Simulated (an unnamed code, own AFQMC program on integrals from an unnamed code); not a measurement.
**The chlorine atom (doublet): AFQMC on the coupled-cluster ladder, aug-cc-pVTZ**

How near does AFQMC come to the top of the ladder for the chlorine atom (doublet)?

Computed with the unnamed code, Gaussian basis, and an in-house AFQMC program on its integrals; all values are calculated. Level: aug-cc-pVTZ, frozen cores.

To be run: PBE (unrestricted); r2SCAN (unrestricted); PBE0 (unrestricted); B3LYP (unrestricted); wB97M-V (unrestricted); CCSD(T) on UHF; B2PLYP (unrestricted); CCSDT(Q) on UHF; Phaseless AFQMC, CISD trial on UHF; Phaseless AFQMC, single-determinant trial on UHF; Free-projection AFQMC, CISD trial on UHF.

### Step 1. The atom

A free atom, in its lowest state of this spin that the program finds.

1 atom, charge 0, spin multiplicity 2.

### Step 2. PBE (unrestricted)

in.yaml reads:

```yaml
crystal:
  periodic: [false, false, false]
  atoms:
    - {symbol: Cl, position_ang: [0.000000, 0.000000, 0.000000]}
basis:
  gaussian: {orbitals: aug-cc-pVTZ}
magnetization: {spin_polarized: true, initial_magnetization: 1}
hamiltonian: {xc: {name: PBE}}
output: {orbitals: {seedname: orbitals}}
```

Run with:

```console
> dft run in.yaml --threads 1 --pin off --events-out ev --progress --plain --max-ram 8192MiB --backend cpu
```

Output:

```text
Functional definition: PBE
  name "PBE"
  cite "Perdew, Burke & Ernzerhof, Phys. Rev. Lett. 77, 3865 (1996) doi:10.1103/PhysRevLett.77.3865"
  parent pbe
  parameter kappa = 0.804
  parameter beta = 0.06672455060314922
  exchange = pbe_x(kappa = kappa, mu = beta*pi^2/3)
  correlation = pbe_c(beta = beta)
344 factors; their error is unknown
mean field evaluation 1: about -12516.1999 eV, gradient 4.9e0 eV
mean field evaluation 2: about -12516.3001 eV, gradient 2.7e0 eV
mean field evaluation 4: about -12516.3336 eV, gradient 6.3e-2 eV
mean field evaluation 8: about -12516.3201 eV, gradient 5.1e-4 eV
mean field evaluation 16: about -12516.3201 eV, gradient 6.4e-6 eV
mean field evaluation 32: about -12516.3201 eV, gradient 6.4e-6 eV
mean field -12516.32007972 eV, -459.9662790632 hartree, gradient 5.6e-5 eV, S^2 0.753134; 2 other end points of the search recorded, 0 dependent functions left out
reference -12516.32011887 eV, -459.9662805021 hartree; 9, 8 occupied and 41, 42 virtual orbitals, 344 factors
Total energy: -12516.32011887 eV, -459.9662805021 hartree
```

It took 0.76 s on 1 thread of AMD EPYC 7R13 (Zen 3), shared host; peak memory 1.5 GiB.

From the report: ⟨S²⟩ of the determinant 0.753 (pure doublet: 0.75).

### Step 3. r2SCAN (unrestricted)

in.yaml: that of step 2 with these lines changed.

```diff
@@ -7,3 +7,2 @@
 magnetization: {spin_polarized: true, initial_magnetization: 1}
-hamiltonian: {xc: {name: PBE}}
-output: {orbitals: {seedname: orbitals}}
+hamiltonian: {xc: {name: r2SCAN}}
```

Same command.

Output:

```text
Functional definition: r2SCAN
  name "r2SCAN"
  cite "Furness, Kaplan, Ning, Perdew & Sun, J. Phys. Chem. Lett. 11, 8208 (2020) doi:10.1021/acs.jpclett.0c02405"
  cite "Furness, Kaplan, Ning, Perdew & Sun, J. Phys. Chem. Lett. 11, 9248 (2020) doi:10.1021/acs.jpclett.0c03077"
  parent r2scan
  parameter k0 = 0.174
  parameter k1 = 0.065
  parameter a1 = 4.9479
  exchange = r2scan_x(k0 = k0, k1 = k1, a1 = a1)
  correlation = r2scan_c
344 factors; their error is unknown
mean field evaluation 1: about -12520.4855 eV, gradient 4.9e0 eV
mean field evaluation 2: about -12520.6169 eV, gradient 1.9e0 eV
mean field evaluation 4: about -12520.6330 eV, gradient 7.0e-2 eV
mean field evaluation 8: about -12520.6207 eV, gradient 1.4e-3 eV
mean field evaluation 16: about -12520.6206 eV, gradient 1.0e-1 eV
mean field -12520.62066110 eV, -460.1243225137 hartree, gradient 2.1e-5 eV, S^2 0.756049; 1 other end points of the search recorded, 0 dependent functions left out
reference -12520.62067361 eV, -460.1243229737 hartree; 9, 8 occupied and 41, 42 virtual orbitals, 344 factors
Total energy: -12520.62067361 eV, -460.1243229737 hartree
```

Run time: 1.3 s. Hardware: 1 thread of AMD EPYC 7R13 (Zen 3), shared host; peak memory 1.5 GiB.

From the report: ⟨S²⟩ of the determinant 0.756 (pure doublet: 0.75).

### Step 4. PBE0 (unrestricted)

in.yaml: that of step 3 with these lines changed.

```diff
@@ -7,2 +7,3 @@
 magnetization: {spin_polarized: true, initial_magnetization: 1}
-hamiltonian: {xc: {name: r2SCAN}}
+hamiltonian: {xc: {name: PBE0}}
+output: {orbitals: {seedname: orbitals}}
```

Launched as before.

Output:

```text
Functional definition: PBE0
  name "PBE0"
  cite "Adamo & Barone, J. Chem. Phys. 110, 6158 (1999) doi:10.1063/1.478522"
  cite "Perdew, Burke & Ernzerhof, Phys. Rev. Lett. 77, 3865 (1996) doi:10.1103/PhysRevLett.77.3865"
  parent pbe
  parameter a = 0.25
  parameter kappa = 0.804
  parameter beta = 0.06672455060314922
  exchange = (1 - a)*pbe_x(kappa = kappa, mu = beta*pi^2/3) + a*exact_x
  correlation = pbe_c(beta = beta)
376 factors; their error is unknown
mean field evaluation 1: about -12517.2606 eV, gradient 4.5e0 eV
mean field evaluation 2: about -12517.3684 eV, gradient 1.2e0 eV
mean field evaluation 4: about -12517.3764 eV, gradient 7.8e-2 eV
mean field evaluation 8: about -12517.3940 eV, gradient 1.1e-3 eV
mean field -12517.39404342 eV, -460.0057465011 hartree, gradient 1.1e-5 eV, S^2 0.754238; 0 other end points of the search recorded, 0 dependent functions left out
reference -12517.39407058 eV, -460.0057474993 hartree; 9, 8 occupied and 41, 42 virtual orbitals, 376 factors
Total energy: -12517.39407058 eV, -460.0057474993 hartree
```

Run time: 0.49 s. Hardware: 1 thread of AMD EPYC 7R13 (Zen 3), shared host; peak memory 1.5 GiB.

From the report: ⟨S²⟩ of the determinant 0.754 (pure doublet: 0.75).

### Step 5. B3LYP (unrestricted)

in.yaml: that of step 4 with these lines changed.

```diff
@@ -7,3 +7,2 @@
 magnetization: {spin_polarized: true, initial_magnetization: 1}
-hamiltonian: {xc: {name: PBE0}}
-output: {orbitals: {seedname: orbitals}}
+hamiltonian: {xc: {name: B3LYP}}
```

Launched as before.

Output:

```text
Functional definition: B3LYP
  name "B3LYP"
  cite "Stephens, Devlin, Chabalowski & Frisch, J. Phys. Chem. 98, 11623 (1994) doi:10.1021/j100096a001"
  cite "Becke, Phys. Rev. A 38, 3098 (1988) doi:10.1103/PhysRevA.38.3098"
  cite "Lee, Yang & Parr, Phys. Rev. B 37, 785 (1988) doi:10.1103/PhysRevB.37.785"
  cite "Vosko, Wilk & Nusair, Can. J. Phys. 58, 1200 (1980) doi:10.1139/p80-159"
  parameter a0 = 0.2
  parameter ax = 0.72
  parameter ac = 0.81
  exchange = (1 - a0 - ax)*slater_x + ax*b88_x + a0*exact_x
  correlation = (1 - ac)*vwn_rpa_c + ac*lyp_c
362 factors; their error is unknown
mean field evaluation 1: about -12521.8910 eV, gradient 4.4e0 eV
mean field evaluation 2: about -12521.9852 eV, gradient 1.6e0 eV
mean field evaluation 4: about -12521.9971 eV, gradient 5.8e-2 eV
mean field evaluation 8: about -12522.0083 eV, gradient 8.6e-4 eV
mean field -12522.00833108 eV, -460.1753184450 hartree, gradient 5.0e-6 eV, S^2 0.753237; 0 other end points of the search recorded, 0 dependent functions left out
reference -12522.00850782 eV, -460.1753249402 hartree; 9, 8 occupied and 41, 42 virtual orbitals, 362 factors
Total energy: -12522.00850782 eV, -460.1753249402 hartree
```

It took 0.52 s on 1 thread of AMD EPYC 7R13 (Zen 3), shared host; peak memory 1.5 GiB.

From the report: ⟨S²⟩ of the determinant 0.753 (pure doublet: 0.75).

### Step 6. wB97M-V (unrestricted)

in.yaml: that of step 5 with these lines changed.

```diff
@@ -7,2 +7,3 @@
 magnetization: {spin_polarized: true, initial_magnetization: 1}
-hamiltonian: {xc: {name: B3LYP}}
+hamiltonian: {xc: {name: wB97M-V}}
+output: {orbitals: {seedname: orbitals}}
```

Launched as before.

Output:

```text
Functional definition: wB97M-V
  name "wB97M-V"
  cite "Mardirossian & Head-Gordon, J. Chem. Phys. 144, 214110 (2016) doi:10.1063/1.4952647"
  cite "Becke, J. Chem. Phys. 107, 8554 (1997) doi:10.1063/1.475007"
  cite "Vydrov & Van Voorhis, J. Chem. Phys. 133, 244103 (2010) doi:10.1063/1.3521275"
  # Of w^i u^j: cxij and so on, Table III.
  parameter omega = 0.3/bohr
  parameter cx = 0.15
  parameter cx01 = 1.007
  parameter cx10 = 0.259
  parameter css00 = 0.443
  parameter css04 = -1.437
  parameter css10 = -4.535
  parameter css20 = -3.390
  parameter css43 = 4.278
  parameter cos00 = 1.000
  parameter cos10 = 1.358
  parameter cos20 = 2.924
  parameter cos21 = -8.812
  parameter cos60 = -1.390
  parameter cos61 = 9.142
  parameter b = 6.0
  parameter c = 0.01
  gx(w, u) = 1 - cx + cx01*u + cx10*w
  gss(w, u) = css00 + css04*u^4 + css10*w + css20*w^2 + css43*w^4*u^3
  gos(w, u) = cos00 + cos10*w + (cos20 + cos21*u)*w^2 + (cos60 + cos61*u)*w^6
  exchange = spin_sum(e_x_unif_sr(omega)*gx(b97_w, b97_u_x)) + cx*exact_x_sr(omega) + exact_x_lr(omega)
  correlation = spin_sum(e_c_pw_mod_same_spin*gss(b97_w, b97_u_same))
      + integral(e_c_pw_mod_opposite_spin*gos(b97_w_opposite, b97_u_opposite)) + vv10(b, c)
353 factors; their error is unknown
71 factors; integrals over basis functions are off by at most 5.0e-5 eV
mean field evaluation 1: about -12520.8175 eV, gradient 3.7e0 eV
mean field evaluation 2: about -12520.8846 eV, gradient 6.3e-1 eV
mean field evaluation 4: about -12520.8881 eV, gradient 5.5e-2 eV
mean field evaluation 8: about -12520.8935 eV, gradient 9.1e-4 eV
mean field -12520.89349604 eV, -460.1343490129 hartree, gradient 1.2e-5 eV, S^2 0.752171; 0 other end points of the search recorded, 0 dependent functions left out
reference -12520.89354159 eV, -460.1343506870 hartree; 9, 8 occupied and 41, 42 virtual orbitals, 353 factors
Total energy: -12520.89354159 eV, -460.1343506870 hartree
```

It took 1.1 s on 1 thread of AMD EPYC 7R13 (Zen 3), shared host; peak memory 1.5 GiB.

From the report: ⟨S²⟩ of the determinant 0.752 (pure doublet: 0.75).

### Step 7. CCSD(T) on UHF

in.yaml: that of step 6 with these lines changed.

```diff
@@ -7,3 +7,2 @@
 magnetization: {spin_polarized: true, initial_magnetization: 1}
-hamiltonian: {xc: {name: wB97M-V}}
-output: {orbitals: {seedname: orbitals}}
+correlation: {method: ccsd_t, electrons: outside_noble_gas, hamiltonian_folder: ham}
```

Run with:

```console
> dft run in.yaml --threads 1 --pin off --events-out ev --progress --plain --max-ram 24576MiB --backend cuda --devices 0, --max-vram 18GiB
```

Output:

```text
Functional definition: HF
  name "HF"
  cite "Fock, Z. Phys. 61, 126 (1930) doi:10.1007/BF01340294"
  parent pbe
  exchange = exact_x
  correlation = 0
281 factors; integrals over basis functions are off by at most 1.5e-4 eV
mean field evaluation 1: about -12503.0204 eV, gradient 5.7e0 eV
mean field evaluation 2: about -12503.0224 eV, gradient 5.7e0 eV
mean field evaluation 4: about -12503.2454 eV, gradient 5.4e-1 eV
mean field evaluation 8: about -12503.2502 eV, gradient 4.2e-3 eV
mean field evaluation 16: about -12503.2471 eV, gradient 6.2e-1 eV
mean field evaluation 32: about -12503.2502 eV, gradient 5.0e-3 eV
mean field evaluation 64: about -12503.2502 eV, gradient 5.7e-3 eV
mean field -12503.25017674 eV, -459.4859689879 hartree, gradient 3.0e-6 eV, S^2 0.760140; 4 other end points of the search recorded, 0 dependent functions left out
5 core orbitals not correlated: weight in the atoms' cores, before any rotation towards them, 1.000 or more for the frozen orbitals, at most 0.000 for the correlated occupied ones
reference -12503.25017674 eV, -459.4859689879 hartree; 4, 3 occupied and 41, 42 virtual orbitals, 281 factors
second order -4.39089193 eV of doubles, -0.00000000 eV of singles
cycle   1  -4.86898395 eV  change   -4.8e-1 eV  update   3.9e-2
cycle   2  -5.00250341 eV  change   -1.3e-1 eV  update   1.3e-2
cycle   3  -5.00944316 eV  change   -6.9e-3 eV  update   2.9e-3
cycle   4  -5.00924512 eV  change    2.0e-4 eV  update   6.3e-4
cycle   5  -5.00909080 eV  change    1.5e-4 eV  update   2.1e-4
cycle   6  -5.00912051 eV  change   -3.0e-5 eV  update   6.9e-5
cycle   7  -5.00913360 eV  change   -1.3e-5 eV  update   2.0e-5
cycle   8  -5.00912885 eV  change    4.8e-6 eV  update   6.0e-6
perturbative correction -0.16774077 eV, -0.0061643595 hartree
Total energy: -12508.42704636 eV, -459.6762154374 hartree
```

It took 4.9 s on 1 × NVIDIA H100 80GB HBM3 with 1 thread of AMD EPYC 7R13 (Zen 3), shared host; peak host memory 1.5 GiB.

From the report: ⟨S²⟩ of the determinant 0.760 (pure doublet: 0.75); correlation -5.1769 eV; T1 0.007; largest double amplitude 0.04.

This run also writes the integrals to the folder ham.

### Step 8. B2PLYP (unrestricted)

in.yaml reads:

```yaml
crystal:
  periodic: [false, false, false]
  atoms:
    - {symbol: Cl, position_ang: [0.000000, 0.000000, 0.000000]}
basis:
  gaussian: {orbitals: aug-cc-pVTZ}
magnetization: {spin_polarized: true, initial_magnetization: 1}
hamiltonian: {xc: {name: B2PLYP}}
correlation: {electrons: outside_noble_gas}
```

Run with:

```console
> dft run in.yaml --threads 1 --pin off --events-out ev --progress --plain --max-ram 8192MiB --backend cpu
```

Output:

```text
Functional definition: B2PLYP
  name "B2PLYP"
  cite "Grimme, J. Chem. Phys. 124, 034108 (2006) doi:10.1063/1.2148954"
  cite "Becke, Phys. Rev. A 38, 3098 (1988) doi:10.1103/PhysRevA.38.3098"
  cite "Lee, Yang & Parr, Phys. Rev. B 37, 785 (1988) doi:10.1103/PhysRevB.37.785"
  parameter a = 0.53
  parameter c = 0.27
  exchange = (1 - a)*b88_x + a*exact_x
  correlation = (1 - c)*lyp_c + c*(mp2_os + mp2_ss)
281 factors; integrals over basis functions are off by at most 1.5e-4 eV
mean field evaluation 1: about -12516.5410 eV, gradient 4.5e0 eV
mean field evaluation 2: about -12516.5426 eV, gradient 4.5e0 eV
mean field evaluation 4: about -12516.6632 eV, gradient 1.9e-1 eV
mean field evaluation 8: about -12516.6653 eV, gradient 1.2e-2 eV
mean field evaluation 16: about -12516.6653 eV, gradient 2.9e-6 eV
mean field -12516.66530784 eV, -459.9789659627 hartree, gradient 2.9e-6 eV, S^2 0.755420; 0 other end points of the search recorded, 0 dependent functions left out
5 core orbitals not correlated: weight in the atoms' cores, before any rotation towards them, 1.000 or more for the frozen orbitals, at most 0.000 for the correlated occupied ones
reference -12516.66541649 eV, -459.9789699555 hartree; 4, 3 occupied and 41, 42 virtual orbitals, 281 factors
second order -5.32536146 eV of doubles, -0.00000000 eV of singles
Total energy: -12518.10326409 eV, -460.0318098800 hartree
```

Wall time 0.78 s (1 thread of AMD EPYC 7R13 (Zen 3), shared host); peak memory 1.5 GiB.

From the report: ⟨S²⟩ of the determinant 0.755 (pure doublet: 0.75).

(Continued in part 2 of 2.)
